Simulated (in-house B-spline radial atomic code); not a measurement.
**Np⁵⁸⁺: excited configurations**

Aim: the energies of several excited configurations of Np⁵⁸⁺ above a reference configuration, each from its own self-consistent run.

Method: Dirac-Hartree-Fock, average of configuration, Fermi nucleus, basis-set limit. Code: in-house B-spline radial atomic code version 1.

## Step 1: What is computed

- element: neptunium (Z = 93)
- charge: +58
- electrons: 35
- configuration: [Ar] 3d10 4s2 4p5
- Hamiltonian: Dirac-Coulomb
- nucleus: Fermi, rms radius 5.744 fm

The outer shells:

[Ar] 3d10 4s2 4p5
```
[Ar] core
3d [↑↓][↑↓][↑↓][↑↓][↑↓]
4s [↑↓]
4p [↑↓][↑↓][↑ ]
```

The boxes draw the filling by Hund's rule, which heavy ions in jj coupling don't follow; these runs average over all states of the configuration.

Input settings:

```ini
Z = 93
electrons = 35.0
configuration = [Ar] 3d10 4s2 4p5
hamiltonian = dirac
method = hf
spin_polarised = False
nucleus = fermi
rms_radius = 5.743554869145866
mass_number = 237
atomic_mass = 237.04817164
speed_of_light = 137.035999084
```

The reference is known from an earlier run: -26141.648835 hartree in all. Up to eight levels, counted from the top:

| orbital | occupation | energy (eV) | <r> (bohr) |
| --- | --- | --- | --- |
| 3s1/2 | 2 | -9002.37 | 0.1425 |
| 3p1/2 | 2 | -8640.68 | 0.1338 |
| 3p3/2 | 4 | -7659.27 | 0.1510 |
| 3d3/2 | 4 | -7106.49 | 0.1300 |
| 3d5/2 | 6 | -6908.04 | 0.1351 |
| 4s1/2 | 2 | -4296.66 | 0.2857 |
| 4p1/2 | 1.66667 | -4128.59 | 0.2806 |
| 4p3/2 | 3.33333 | -3799.60 | 0.3053 |

## Step 2: Configuration [Ar] 3d10 4s1 4p5 8s1

Input settings:

```ini
Z = 93
electrons = 35.0
configuration = [Ar] 3d10 4s1 4p5 8s1
hamiltonian = dirac
method = hf
spin_polarised = False
nucleus = fermi
rms_radius = 5.743554869145866
mass_number = 237
atomic_mass = 237.04817164
speed_of_light = 137.035999084
```

## Step 3: Run with [Ar] 3d10 4s1 4p5 8p1

The settings differ from step 2 so:

```diff
@@ -2,3 +2,3 @@
 electrons = 35.0
-configuration = [Ar] 3d10 4s1 4p5 8s1
+configuration = [Ar] 3d10 4s1 4p5 8p1
 hamiltonian = dirac
```

## Step 4: Run with [Ne] 3s2 3p5 3d10 4s2 4p5 8p1

The settings differ from step 3 so:

```diff
@@ -2,3 +2,3 @@
 electrons = 35.0
-configuration = [Ar] 3d10 4s1 4p5 8p1
+configuration = [Ne] 3s2 3p5 3d10 4s2 4p5 8p1
 hamiltonian = dirac
```

## Step 5: Configuration [Ar] 3d10 4s2 4p4 8f1

The settings differ from step 4 so:

```diff
@@ -2,3 +2,3 @@
 electrons = 35.0
-configuration = [Ne] 3s2 3p5 3d10 4s2 4p5 8p1
+configuration = [Ar] 3d10 4s2 4p4 8f1
 hamiltonian = dirac
```

## Step 6: [Ne] 3s2 3p5 3d10 4s2 4p5 7s1

The settings differ from step 5 so:

```diff
@@ -2,3 +2,3 @@
 electrons = 35.0
-configuration = [Ar] 3d10 4s2 4p4 8f1
+configuration = [Ne] 3s2 3p5 3d10 4s2 4p5 7s1
 hamiltonian = dirac
```

**Question.** How far above the reference does each configuration lie (order and size, in eV)?

As calculated:

| net move | configuration | energy above the reference (eV) | with Breit, QED, recoil (eV) | largest <r> (bohr) |
| --- | --- | --- | --- | --- |
| 4p → 8f | [Ar] 3d10 4s2 4p4 8f1 | 3138.09 | 3132.61 | 1.46 |
| 4s → 8s | [Ar] 3d10 4s1 4p5 8s1 | 3419.46 | 3411.88 | 1.37 |
| 4s → 8p | [Ar] 3d10 4s1 4p5 8p1 | 3456.96 | 3449.15 | 1.44 |
| 3p → 7s | [Ne] 3s2 3p5 3d10 4s2 4p5 7s1 | 6797.98 | 6782.08 | 1.02 |
| 3p → 8p | [Ne] 3s2 3p5 3d10 4s2 4p5 8p1 | 7134.38 | 7117.84 | 1.44 |

Quantum defects of the promoted electron, δ = n − ζ/√(−2ε) with ζ = 59 and ε its orbital energy in hartree:

| promotion | δ |
| --- | --- |
| 4p → 8f | 0.160 |
| 4s → 8s | 0.672 |
| 4s → 8p | 0.487 |
| 3p → 7s | 0.656 |
| 3p → 8p | 0.493 |

At the bottom stands 4p → 8f (3138.09 eV), at the top 3p → 8p (7134.38 eV). Koopmans' estimate of the ionisation threshold is 3799.60 eV; 2 configurations exceed it by over 2 % and could autoionise. Of those tabulated, the defect is largest for 8s (0.67) and least for 8f (0.16). Two partly filled shells share a symmetry and can mix in the average, which may lower the energy, for: 4s → 8s; 4s → 8p; 3p → 7s; 3p → 8p. These are averages over configurations, without correlation, not spectroscopic levels.

Time and hardware: 6 timed runs behind this needed 0.56 to 2 s of wall time each (median 1.2 s), on one thread (processor not recorded).
